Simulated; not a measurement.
# F on a Ta(100) slab cut from the Fm-3m phase: a line through an energy map, part 2 of 2

How does the energy of F on a Ta(100) slab cut from the Fm-3m phase (3 atoms of substrate and one adsorbate in a 1 × 1 cell) vary with height of F4 above the plane of Ta3, at position of F4 along the diagonal of the surface cell, from above Ta3 = 2.11 Å?

DFT PBE, scalar-relativistic, plane waves, PAW. The steps go on from the part before.

### Step 6. Grid point (2.11 Å, 1.92 Å)

File input.yaml:

```yaml
crystal:
  lattice:
    - [2.9861803524, 0.0, 0.0]
    - [0.0, 2.9861803524, 0.0]
    - [0.0, 0.0, 21.1753827898]
  atoms:
    - { symbol: Ta, position: [0.5, 0.5, 0.1888985923] }
    - { symbol: Ta, position: [0.0, 0.0, 0.2874985452] }
    - { symbol: Ta, position: [0.5, 0.5, 0.3860795751] }
    - { symbol: F, position: [1.0, 1.0, 0.4767508994], spin: 1.0 }
basis:
  ecutwfc: 420
kpoints:
  mp_grid: { grid: [9, 9, 1] }
hamiltonian:
  xc: pbe
  pseudopotentials: { kind: paw, paw: { folder: soft_1 } }
scf:
  occupations: { method: gaussian, width: 0.1 }
output:
  forces: true
  eigenvalues: true
  populations: true
magnetization:
  spin_polarized: true
efield:
  axis: 3
  dipole_correction: true
  ramp_width: 0.04
```

Started as:

```
$ dft run input.yaml --threads 1 --pin off --max-ram 3072MiB --backend cpu --events-out ev --progress --plain --runs-dir out
```

The log of the run, shortened:

```text
[...]
WARN: the starting moments were not kept: the SCF closed with an absolute magnetisation of 2.4e-5 μB, where they sum to 1 μB in size (1 site). That is at most 0.1 of that sum. Measured as dr2_m measures the in/out step, that magnetisation stands 4.2e-11 eV from none, at or under the [...]
SCF converged after 14 iterations
Magnetization: -0.0000 μB (23.0000 up, 23.0000 down)
Absolute magnetization: 0.0000 μB (∫|ρ↑−ρ↓|, with the PAW one-centre terms)
Spin contamination: 0.0000 ħ² per cell (⟨S²⟩ above its minimum at these occupations)
Per-site moments (μB) at R_I (Å): [(-6.075507040012241e-6, 1.2249186277814679), (4.578516573380095e-6, 1.2248024163558766), (-5.847445703325624e-6, 1.1772548047398455), (6.86351680140902e-7, 1.1772548047398455)]
Free energy (F): -30604.878989 eV
[...]
E sigma→0 (E₀):  -30604.874927 eV
Entropy (-TS):   -0.008125 eV (-2.031 meV/atom)
Fermi energy:    1.365769 eV
Dipole field:    D = -0.183365 V/Å  (p = -0.191345 e·Å, saw-weighted, corrected)
Work function:   Φ+ = 8.5073 eV   Φ− = 4.6244 eV
Levels:          The Fermi level and band energies are counted from a zero that moves with the ramp; work functions are not
[...]
--- Forces (eV/Å), atoms counted from 1 ---
  atom   1  Ta     0.00000000     0.00000000     0.14920825
  atom   2  Ta    -0.00000000     0.00000000    -0.53301431
  atom   3  Ta     0.00000000     0.00000000     3.17742721
  atom   4  F     -0.00000000     0.00000000    -2.79361503
[...]
--- Band table (eV; the first three rows and the last of 30) ---
[...]
--- Löwdin populations: 4 sites ---
  site symbol       q [e]    m [muB]
     0     Ta     12.9661    -0.0000
     1     Ta     12.7745     0.0000
     2     Ta     12.4040    -0.0000
     3      F      7.4884     0.0000
  spilling = 0.007976 (of n_electrons = 46.000000)
```

Run time: 43 s. Hardware: 1 thread of Intel Xeon at 2.50GHz (Skylake/Cascade Lake), shared host; peak memory 0.46 GiB.

This gives work function 8.51 eV (top face), 4.62 eV (bottom face); gap on the mesh 0.16 eV, too small against the smearing to count; dipole along +c -0.191 e·Å per cell.

### Step 7. Grid point (2.11 Å, 2.83 Å)

input.yaml, as its differences from that of step 6:

```diff
@@ -9,3 +9,3 @@
     - { symbol: Ta, position: [0.5, 0.5, 0.3860795751] }
-    - { symbol: F, position: [1.0, 1.0, 0.4767508994], spin: 1.0 }
+    - { symbol: F, position: [1.0, 1.0, 0.5197253291], spin: 1.0 }
 basis:
```

Started as:

```
$ dft run input.yaml --threads 1 --pin off --max-ram 3072MiB --backend cpu --events-out ev --progress --plain --runs-dir out
```

The log of the run, shortened:

```text
Warning: RAYON_NUM_THREADS=1 ignored (pool sized by the plan → 1); use --threads N
[...]
Pseudopotentials: kind: paw
Pseudopotential: Ta, paw, valence charge 13, recommended cutoff 420 eV (normal), <dir>
Pseudopotential: F, paw, valence charge 7, recommended cutoff 420 eV (normal), <dir>
Functional definition: PBE
[...]
Crystal: 4 atoms, lattice volume = 188.827 Å³
Basis set: ecut = 420 eV, 3555 PW (Γ), exchange–correlation on 40×40×288 points (8 copies of the dense FFT grid, shifted against one another)
Bands: 29, of which v1, the nominal top of the filled ones, is band 23 counted from 1 (22 counted from 0)
Symmetry: 8 space group operations
k-points: 15 of 81
[...]
Starting moments: Σ|m| = 1 μB on 1 of 4 sites
[...]
Free energy (F): -30602.336072 eV
[...]
E sigma→0 (E₀):  -30602.322527 eV
Entropy (-TS):   -0.027090 eV (-6.773 meV/atom)
Fermi energy:    0.770966 eV
Dipole field:    D = -0.277898 V/Å  (p = -0.289993 e·Å, saw-weighted, corrected)
Work function:   Φ+ = 10.3664 eV   Φ− = 4.4818 eV
Levels:          The Fermi level and band energies are counted from a zero that moves with the ramp; work functions are not
[...]
--- Forces (eV/Å), atoms counted from 1 ---
  atom   1  Ta     0.00000000     0.00000000     0.11423641
  atom   2  Ta    -0.00000000     0.00000000    -0.28353813
  atom   3  Ta     0.00000000     0.00000000     2.01660661
  atom   4  F      0.00000000     0.00000000    -1.84727514
[...]
--- Band table (eV; the first three rows and the last of 30) ---
[...]
--- Löwdin populations: 4 sites ---
  site symbol       q [e]    m [muB]
     0     Ta     12.9512    -0.0185
     1     Ta     12.7728    -0.0067
     2     Ta     12.6174    -0.0632
     3      F      7.3039     0.4302
  spilling = 0.007711 (of n_electrons = 46.000000)
```

Wall time 40 s (1 thread of Intel Xeon at 2.50GHz (Skylake/Cascade Lake), shared host); peak memory 0.46 GiB.

From the log: work function 10.37 eV (top face), 4.48 eV (bottom face); dipole along +c -0.290 e·Å per cell.

### Step 8. Grid point (2.11 Å, 3.33 Å)

input.yaml, as its differences from that of step 7:

```diff
@@ -9,3 +9,3 @@
     - { symbol: Ta, position: [0.5, 0.5, 0.3860795751] }
-    - { symbol: F, position: [1.0, 1.0, 0.5197253291], spin: 1.0 }
+    - { symbol: F, position: [1.0, 1.0, 0.5433376532], spin: 1.0 }
 basis:
```

Started as:

```
$ dft run input.yaml --threads 1 --pin off --max-ram 3072MiB --backend cpu --events-out ev --progress --plain --runs-dir out
```

The log of the run, shortened:

```text
[...]
SCF converged after 12 iterations
Magnetization: 0.7010 μB (23.3505 up, 22.6495 down)
Absolute magnetization: 0.7761 μB (∫|ρ↑−ρ↓|, with the PAW one-centre terms)
Spin contamination: 0.0711 ħ² per cell (⟨S²⟩ above its minimum at these occupations)
Per-site moments (μB) at R_I (Å): [(0.0002570579621547829, 1.2249186277814679), (-0.008432875492839888, 1.2248024163558766), (0.030748168275118483, 1.2248024163558766), (0.6852951889179697, 1.231799395365)]
Free energy (F): -30601.678365 eV
[...]
E sigma→0 (E₀):  -30601.664857 eV
Entropy (-TS):   -0.027016 eV (-6.754 meV/atom)
Fermi energy:    0.791852 eV
Dipole field:    D = -0.279688 V/Å  (p = -0.291860 e·Å, saw-weighted, corrected)
Work function:   Φ+ = 10.4018 eV   Φ− = 4.4793 eV
Levels:          The Fermi level and band energies are counted from a zero that moves with the ramp; work functions are not
[...]
--- Forces (eV/Å), atoms counted from 1 ---
  atom   1  Ta    -0.00000000     0.00000000     0.11719170
  atom   2  Ta     0.00000000     0.00000000    -0.14024237
  atom   3  Ta    -0.00000000     0.00000000     0.92455497
  atom   4  F      0.00000000     0.00000000    -0.90152084
[...]
--- Band table (eV; the first three rows and the last of 30) ---
[...]
--- Löwdin populations: 4 sites ---
  site symbol       q [e]    m [muB]
     0     Ta     12.9397     0.0003
     1     Ta     12.7675    -0.0114
     2     Ta     12.7188     0.0314
     3      F      7.2253     0.6837
  spilling = 0.007580 (of n_electrons = 46.000000)
```

It took 42 s on 1 thread of Intel Xeon at 2.50GHz (Skylake/Cascade Lake), shared host; peak memory 0.46 GiB.

Read from this run: work function 10.40 eV (top face), 4.48 eV (bottom face); dipole along +c -0.292 e·Å per cell.

### Step 9. The run at (2.11 Å, 4.03 Å)

input.yaml, as its differences from that of step 8:

```diff
@@ -9,3 +9,3 @@
     - { symbol: Ta, position: [0.5, 0.5, 0.3860795751] }
-    - { symbol: F, position: [1.0, 1.0, 0.5433376532], spin: 1.0 }
+    - { symbol: F, position: [1.0, 1.0, 0.5763949068], spin: 1.0 }
 basis:
```

Started as:

```
$ dft run input.yaml --threads 1 --pin off --max-ram 3072MiB --backend cpu --events-out ev --progress --plain --runs-dir out
```

The log of the run, shortened:

```text
[...]
SCF converged after 13 iterations
Magnetization: 0.8482 μB (23.4241 up, 22.5759 down)
Absolute magnetization: 0.8757 μB (∫|ρ↑−ρ↓|, with the PAW one-centre terms)
Spin contamination: 0.0740 ħ² per cell (⟨S²⟩ above its minimum at these occupations)
Per-site moments (μB) at R_I (Å): [(0.006920410635979975, 1.2249186277814679), (-0.0005309009806725419, 1.2248024163558766), (0.015989770939405547, 1.2248024163558766), (0.821166040686166, 1.231799395365)]
Free energy (F): -30601.268618 eV
[...]
E sigma→0 (E₀):  -30601.253622 eV
Entropy (-TS):   -0.029993 eV (-7.498 meV/atom)
Fermi energy:    0.771405 eV
Dipole field:    D = -0.281637 V/Å  (p = -0.293895 e·Å, saw-weighted, corrected)
Work function:   Φ+ = 10.4848 eV   Φ− = 4.5209 eV
Levels:          The Fermi level and band energies are counted from a zero that moves with the ramp; work functions are not
Vacuum region:   at the solve's end the planar-averaged density reaches 1.92e-5 e/Å³ inside the ramp window [0.8154, 0.9499] (bound 1e-5 e/Å³); by the running means of the window's planes the mean density over a ramp is at most 1.79e-5 e/Å³, which is held to the bound (the quickstart, § [...]
--- Forces (eV/Å), atoms counted from 1 ---
  atom   1  Ta     0.00000000     0.00000000     0.05973554
  atom   2  Ta     0.00000000     0.00000000    -0.00882380
  atom   3  Ta    -0.00000000     0.00000000     0.30806652
  atom   4  F     -0.00000000     0.00000000    -0.35892032
[...]
--- Band table (eV; the first three rows and the last of 30) ---
[...]
--- Löwdin populations: 4 sites ---
  site symbol       q [e]    m [muB]
     0     Ta     12.9350     0.0108
     1     Ta     12.7662    -0.0008
     2     Ta     12.7990     0.0217
     3      F      7.1577     0.8192
  spilling = 0.007438 (of n_electrons = 46.000000)
```

Wall time 46 s (1 thread of Intel Xeon at 2.50GHz (Skylake/Cascade Lake), shared host); peak memory 0.46 GiB.

Read from this run: work function 10.48 eV (top face), 4.52 eV (bottom face); dipole along +c -0.294 e·Å per cell.

### Step 10. Results

The summary covers parts 1 to 2.

| height of F4 above the plane of Ta3 (Å) | step | energy (eV) | slope (eV per Å) | band gap on the k-mesh (eV) | magnetic moment (μB per cell) | dipole moment (e·Å) |
| --- | --- | --- | --- | --- | --- | --- |
| 0.39 | 3 | 2.35 | −2.84 | 0.000 | 0.00 | 0.07 |
| 0.90 | 4 | 0.75 | −2.90 | 0.000 | 0.00 | 0.09 |
| 1.41 | 5 | 0.00 | 0.24 | 0.098 | 0.00 | −0.03 |
| 1.92 | 6 | 0.87 | 2.79 | 0.163 | 0.00 | −0.19 |
| 2.43 | – | 2.44 | 3.01 | 0.151 | 0.00 | −0.29 |
| 2.83 | 7 | 3.41 | 1.85 | 0.000 | 0.33 | −0.29 |
| 3.33 | 8 | 4.07 | 0.90 | 0.000 | 0.70 | −0.29 |
| 4.03 | 9 | 4.48 | 0.36 | 0.000 | 0.85 | −0.29 |

Energies count from the lowest point of the line. Rows without a step come from runs not printed here or follow by symmetry. Slopes come from the forces (and the stress, where the cell changes), not from differences of energies.

The lowest point computed on the line is at 1.41 Å. The highest point computed, at 4.03 Å, lies 4.48 eV above the lowest. This is one cut through a surface in two coordinates; the map's lowest point lies off it. The host is rigid and the atom is kept to this plane, so wells and barriers of the map are not those of diffusion. The gap on the mesh closes on part of the grid. Spin-orbit coupling is left out, which matters for the bands of Ta.
